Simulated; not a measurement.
**InSb: a line through a two-coordinate scan**

Aim: follow the energy of InSb (Fm-3m, No. 225; 2 atoms in the cell) along one coordinate, strain +e along z and -e/2 along x and y, with the other held at strain +e along x and -e along y = −11.0 %.

Program: an electronic-structure code. Level of theory: DFT PBEsol, scalar-relativistic, plane waves, PAW. These are calculated values, not measurements.

1 further run of the same task is left out (set aside as unsound or not needed).

### 1 The starting structure

It takes space group Fm-3m (No. 225, cubic). The conventional cell has a = 6.037 Å, b = 6.037 Å, c = 6.037 Å, α = 90.00°, β = 90.00°, γ = 90.00°. In (site symmetry m-3m) is surrounded by 6 Sb at 3.02 Å. Sb (site symmetry m-3m) has 6 In at 3.02 Å as nearest neighbours.

Structure file:

```
In Sb
1.0
     0.00000    3.01861    3.01861
     3.01861    0.00000    3.01861
     3.01861    3.01861    0.00000
In Sb
1 1
Direct
  0.00000 0.00000 0.00000
  0.50000 0.50000 0.50000
```

It goes back to an entry of the Materials Project, which need not be the stable form.

This cell was relaxed beforehand with the same method: volume 27.51 Å³/atom, gap on the mesh none (metal).

### 2 The scan

The energy is mapped over two homogeneous strains (x along [1 0 0], y along [0 1 0], z along [0 0 1] of the conventional cell).

- strain +e along x and -e along y: 7 values from −11.0 to 11.0 %
- strain +e along z and -e/2 along x and y: 7 values from −15 to 15 %

Nothing else is relaxed (symmetry fixes all fractional coordinates). Energies count from the relaxed crystal. Points are written as (first, second).

### 3 Point (−11.0 %, −15 %)

input.yaml reads:

```yaml
crystal:
  lattice:
    - [0.0, 3.5770499855, 2.5658164453]
    - [2.9129563173, 0.0, 2.5658164453]
    - [2.9129563173, 3.5770499855, 0.0]
  atoms:
    - { symbol: In, position: [0.0, 0.0, 0.0] }
    - { symbol: Sb, position: [0.5, 0.5, 0.5] }
basis:
  ecutwfc: 420
kpoints:
  mp_grid: { grid: [14, 14, 14] }
hamiltonian:
  xc: pbesol
  pseudopotentials: { kind: paw, paw: { folder: soft_1 } }
scf:
  occupations: { method: gaussian, width: 0.15 }
output:
  forces: true
  stress: true
  eigenvalues: true
```

On the command line:

```
> dft run input.yaml --threads 1 --pin off --max-ram 2048MiB --backend cpu --events-out ev --progress --plain --runs-dir out
```

Standard output, cut to the lines that bear on the results:

```text
Warning: <dir> the record states the generating functional pbe (its physics header spells it `PBE`), which answers neither for hamiltonian.xc's functional nor for the pbesol family's — results may be inconsistent (PPs are generated against a specific XC)
[...]
Warning: RAYON_NUM_THREADS=1 ignored (pool sized by the plan → 1); use --threads N
[...]
Pseudopotentials: kind: paw
Pseudopotential: In, paw, valence charge 13, recommended cutoff 420 eV (normal), <dir>
Pseudopotential: Sb, paw, valence charge 15, recommended cutoff 420 eV (normal), <dir>
Functional definition: PBEsol
[...]
Crystal: 2 atoms, lattice volume = 53.471 Å³
Basis set: ecut = 420 eV, 1063 PW (Γ), exchange–correlation on 60×54×64 points (8 copies of the dense FFT grid, shifted against one another)
Bands: 18, of which v1, the nominal top of the filled ones, is band 14 counted from 1 (13 counted from 0)
Symmetry: 8 space group operations
Space group: Fmmm (ITA 69), of the structure as read, at distance tolerance 3.8e-5 Å
k-points: 428 of 2744
[...]
SCF iter   1: F=—  HF=-11932.606360 eV  |F-HF|=—  |Δ(HF+E_count)|=         —  Δρ=1.99e-2  dr2=1.69e-1  ethr=3.10e-3  ⟨swp⟩=6.0  Hψ=40831  notcnv=0
[...]
SCF iter   8: F=-11932.570531 eV  HF=-11932.570531 eV  |F-HF|=6.28e-10  |Δ(HF+E_count)|=   3.00e-8  Δρ=3.69e-6  dr2=7.61e-9  ethr=3.57e-10  ⟨swp⟩=6.6  Hψ=34849  notcnv=0
[...]
SCF converged after 8 iterations
Free energy (F): -11932.570531 eV
[...]
E sigma→0 (E₀):  -11932.564786 eV
Entropy (-TS):   -0.011490 eV (-5.745 meV/atom)
Fermi energy:    10.476554 eV
[...]
--- Forces (eV/Å), atoms counted from 1 ---
  atom   1  In     0.00000000     0.00000000     0.00000000
  atom   2  Sb     0.00000000     0.00000000     0.00000000
[...]
--- Stress (GPa, compression-positive) ---
        5.851655       0.000000       0.000000
        0.000000      -5.112294       0.000000
        0.000000       0.000000      37.644950
  P = ⅓ Tr σ = 12.7948 GPa (127.948 kbar)
--- Band table (eV; the first three rows and the last of 428) ---
  k-point 0: bands = ["-18.3491", "-18.2715", "-18.2118", "-18.1610", "-18.1430", "-4.5913", "-4.3761", "-4.2978", "-4.2648", "-4.1764", "-1.2258", "8.8458", "10.4744", "10.6514", "11.2550", "14.2605", "15.6897", "16.0990"]
[...]
```

Run time: 38 s. Hardware: 1 thread of Arm Neoverse N1, shared host; peak memory 0.57 GiB.

That is 528 meV/atom from the zero.

### 4 Point (−11.0 %, −10 %)

input.yaml: that of step 3 with these lines changed.

```diff
@@ -2,5 +2,5 @@
   lattice:
-    - [0.0, 3.5770499855, 2.5658164453]
-    - [2.9129563173, 0.0, 2.5658164453]
-    - [2.9129563173, 3.5770499855, 0.0]
+    - [0.0, 3.5015847959, 2.7167468244]
+    - [2.8374911277, 0.0, 2.7167468244]
+    - [2.8374911277, 3.5015847959, 0.0]
   atoms:
@@ -21 +21,5 @@
   eigenvalues: true
+  write_density: true
+  write_potential: true
+  elf: true
+  volumetric_format: npy
```

On the command line:

```
> dft run input.yaml --threads 1 --pin off --max-ram 2048MiB --backend cpu --events-out ev --progress --plain --runs-dir out
```

Standard output, cut to the lines that bear on the results:

```text
[...]
SCF converged after 8 iterations
Free energy (F): -11933.070436 eV
[...]
E sigma→0 (E₀):  -11933.064722 eV
Entropy (-TS):   -0.011429 eV (-5.714 meV/atom)
Fermi energy:    10.331071 eV
[...]
--- Forces (eV/Å), atoms counted from 1 ---
  atom   1  In     0.00000000     0.00000000    -0.00000000
  atom   2  Sb     0.00000000     0.00000000     0.00000000
[...]
--- Stress (GPa, compression-positive) ---
        9.268195       0.000000      -0.000000
        0.000000      -5.520113       0.000000
       -0.000000       0.000000      18.925033
  P = ⅓ Tr σ = 7.5577 GPa (75.577 kbar)
--- Band table (eV; the first three rows and the last of 428) ---
  k-point 0: bands = ["-18.3932", "-18.3581", "-18.2960", "-18.2893", "-18.2767", "-4.4193", "-4.3431", "-4.3137", "-4.2543", "-4.2177", "-1.2525", "9.2908", "9.8498", "10.7644", "10.8268", "13.9711", "15.8988", "16.0066"]
[...]
```

Run time: 51 s. Hardware: 1 thread of Arm Neoverse N1, shared host; peak memory 0.56 GiB.

The maps below are laid out on this run's own conventional cell (a, b, c = 5.433, 5.675, 7.003 Å).

Density in a lattice plane of the grid's cell (edges 5.43 and 7.00 Å, at 0.000 of the third edge), which holds In and Sb.

Ten even steps from '0' (0.06 e/Å³) to '9' (15.31 e/Å³):
```
431000014641000013
110000001110000001
000000000000000000
000000000000000000
000000000000000000
000000000000000000
000000000000000000
110000001110000001
641000013431000014
972000025752000027
641000013431000014
110000001110000001
000000000000000000
000000000000000000
000000000000000000
000000000000000000
000000000000000000
110000001110000001
431000014641000013
752000027972000025
```
Columns run along the first of these edges and rows up along the second, over one cell in 18 and 20 even steps from the bottom left corner. Atoms in the plane (fractional): In at (0.00, 0.00), In at (0.50, 0.50), Sb at (0.00, 0.50), Sb at (0.50, 0.00).

ELF in the same plane.

Ten even steps from ' ' (0.01) to '@' (0.60):
```
    --==**%%##==..  ..==##%%**==--  
----====**%%%%**======**%%%%**====--
--------==##%%%%%%##%%%%%%##==------
------::::--**%%@@@@@@%%**--::::----
++++==--::::--==++++++==--::::--==++
@@@@%%**--::::----------::::--**%%@@
##%%%%%%##==--------------==##%%%%%%
====**%%%%**====------====**%%%%**==
  ..==##%%**==--      --==**%%##==..
..  ::**%%**==..      ..==**%%**::  
  ..==##%%**==--      --==**%%##==..
====**%%%%**====------====**%%%%**==
##%%%%%%##==--------------==##%%%%%%
@@@@%%**--::::----------::::--**%%@@
++++==--::::--==++++++==--::::--==++
------::::--**%%@@@@@@%%**--::::----
--------==##%%%%%%##%%%%%%##==------
----====**%%%%**======**%%%%**====--
    --==**%%##==..  ..==##%%**==--  
    ..==**%%**::  ..  ::**%%**==..  
```
Columns run along the first of these edges and rows up along the second, over one cell in 18 and 20 even steps from the bottom left corner. Atoms in the plane (fractional): In at (0.00, 0.00), In at (0.50, 0.50), Sb at (0.00, 0.50), Sb at (0.50, 0.00).

Both are smooth fields of the valence electrons: close to the nuclei they are not physical.

The highest ELF values outside the cores: 0.62 beside Sb, off the lines to its neighbours, 1.4 Å from Sb; 0.55 on the Sb–In line, 1.3 Å from Sb.

Energy on the map's scale: 278 meV/atom.

### 5 The run at (−11.0 %, −5 %)

input.yaml: that of step 4 with these lines changed.

```diff
@@ -2,5 +2,5 @@
   lattice:
-    - [0.0, 3.5015847959, 2.7167468244]
-    - [2.8374911277, 0.0, 2.7167468244]
-    - [2.8374911277, 3.5015847959, 0.0]
+    - [0.0, 3.4261196064, 2.8676772036]
+    - [2.7620259382, 0.0, 2.8676772036]
+    - [2.7620259382, 3.4261196064, 0.0]
   atoms:
```

On the command line:

```
> dft run input.yaml --threads 1 --pin off --max-ram 2048MiB --backend cpu --events-out ev --progress --plain --runs-dir out
```

Standard output, cut to the lines that bear on the results:

```text
Warning: <dir> the record states the generating functional pbe (its physics header spells it `PBE`), which answers neither for hamiltonian.xc's functional nor for the pbesol family's — results may be inconsistent (PPs are generated against a specific XC)
[...]
Warning: RAYON_NUM_THREADS=1 ignored (pool sized by the plan → 1); use --threads N
[...]
[... 4 set-up lines as earlier in the session ...]
[...]
Crystal: 2 atoms, lattice volume = 54.274 Å³
Basis set: ecut = 420 eV, 1067 PW (Γ), exchange–correlation on 60×54×60 points (8 copies of the dense FFT grid, shifted against one another)
Bands: 18, of which v1, the nominal top of the filled ones, is band 14 counted from 1 (13 counted from 0)
[... 2 set-up lines as earlier in the session ...]
k-points: 428 of 2744
[...]
SCF iter   1: F=—  HF=-11933.266082 eV  |F-HF|=—  |Δ(HF+E_count)|=         —  Δρ=1.81e-2  dr2=1.39e-1  ethr=3.10e-3  ⟨swp⟩=5.9  Hψ=40898  notcnv=0
[...]
SCF iter   8: F=-11933.233188 eV  HF=-11933.233188 eV  |F-HF|=1.36e-9  |Δ(HF+E_count)|=   5.81e-9  Δρ=2.49e-6  dr2=4.10e-9  ethr=3.57e-10  ⟨swp⟩=9.5  Hψ=53675  notcnv=0
[...]
SCF converged after 8 iterations
Free energy (F): -11933.233188 eV
[...]
E sigma→0 (E₀):  -11933.227031 eV
Entropy (-TS):   -0.012314 eV (-6.157 meV/atom)
Fermi energy:    10.253053 eV
[...]
--- Forces (eV/Å), atoms counted from 1 ---
  atom   1  In    -0.00000000    -0.00000000     0.00000000
  atom   2  Sb     0.00000000    -0.00000000     0.00000000
[...]
--- Stress (GPa, compression-positive) ---
       14.596010       0.000000       0.000000
        0.000000      -5.463206      -0.000000
        0.000000      -0.000000       7.015736
  P = ⅓ Tr σ = 5.3828 GPa (53.828 kbar)
--- Band table (eV; the first three rows and the last of 428) ---
  k-point 0: bands = ["-18.4466", "-18.4169", "-18.3678", "-18.3649", "-18.3536", "-4.3959", "-4.3396", "-4.3220", "-4.2667", "-4.2386", "-1.2442", "9.3426", "9.8165", "10.5128", "10.9252", "13.9187", "15.8864", "16.4162"]
[...]
```

Wall time 51 s (1 thread of Arm Neoverse N1, shared host); peak memory 0.56 GiB.

Axes a, b and c in the maps are those of this run's conventional cell (a, b, c = 5.524, 5.735, 6.852 Å).

Density in a lattice plane of the grid's cell (edges 5.52 and 6.85 Å, at 0.000 of the third edge), which holds In and Sb.

Values in e/Å³, 12 rows by 10 columns:
```
 3.98  1.41  0.29  0.33  1.35  4.33  1.34  0.33  0.29  1.43
 0.28  0.19  0.11  0.13  0.26  0.36  0.26  0.13  0.11  0.19
 0.13  0.11  0.07  0.07  0.11  0.13  0.11  0.07  0.07  0.11
 0.36  0.26  0.13  0.11  0.19  0.28  0.19  0.11  0.13  0.26
 4.33  1.35  0.33  0.29  1.41  3.98  1.43  0.29  0.33  1.34
15.30  4.86  0.50  0.46  4.27 10.74  4.27  0.46  0.50  4.86
 4.33  1.34  0.33  0.29  1.43  3.98  1.41  0.29  0.33  1.35
 0.36  0.26  0.13  0.11  0.19  0.28  0.19  0.11  0.13  0.26
 0.13  0.11  0.07  0.07  0.11  0.13  0.11  0.07  0.07  0.11
 0.28  0.19  0.11  0.13  0.26  0.36  0.26  0.13  0.11  0.19
 3.98  1.43  0.29  0.33  1.34  4.33  1.35  0.33  0.29  1.41
10.74  4.27  0.46  0.50  4.86 15.30  4.86  0.50  0.46  4.27
```
Columns run along the first of these edges and rows up along the second, over one cell in 10 and 12 even steps from the bottom left corner. Atoms in the plane (fractional): In at (0.00, 0.00), In at (0.50, 0.50), Sb at (0.00, 0.50), Sb at (0.50, 0.00).

ELF in the same plane.

Values, 12 rows by 10 columns:
```
0.12 0.25 0.31 0.52 0.33 0.15 0.33 0.52 0.31 0.25
0.22 0.22 0.24 0.43 0.56 0.52 0.56 0.43 0.25 0.22
0.39 0.32 0.16 0.16 0.32 0.39 0.31 0.16 0.16 0.31
0.52 0.56 0.43 0.24 0.22 0.22 0.22 0.25 0.43 0.56
0.15 0.33 0.52 0.31 0.25 0.12 0.25 0.31 0.52 0.33
0.09 0.14 0.50 0.30 0.10 0.01 0.10 0.30 0.50 0.14
0.15 0.33 0.52 0.31 0.25 0.12 0.25 0.31 0.52 0.33
0.52 0.56 0.43 0.25 0.22 0.22 0.22 0.24 0.43 0.56
0.39 0.31 0.16 0.16 0.31 0.39 0.32 0.16 0.16 0.32
0.22 0.22 0.25 0.43 0.56 0.52 0.56 0.43 0.24 0.22
0.12 0.25 0.31 0.52 0.33 0.15 0.33 0.52 0.31 0.25
0.01 0.10 0.30 0.50 0.14 0.09 0.14 0.50 0.30 0.10
```
Columns run along the first of these edges and rows up along the second, over one cell in 10 and 12 even steps from the bottom left corner. Atoms in the plane (fractional): In at (0.00, 0.00), In at (0.50, 0.50), Sb at (0.00, 0.50), Sb at (0.50, 0.00).

Both are smooth fields of the valence electrons: close to the nuclei they are not physical.

The highest ELF values outside the cores: 0.60 beside Sb, off the lines to its neighbours, 1.3 Å from Sb; 0.55 on the Sb–In line, 1.3 Å from Sb.

Energy on the map's scale: 197 meV/atom.

[end of part 1 of 2]
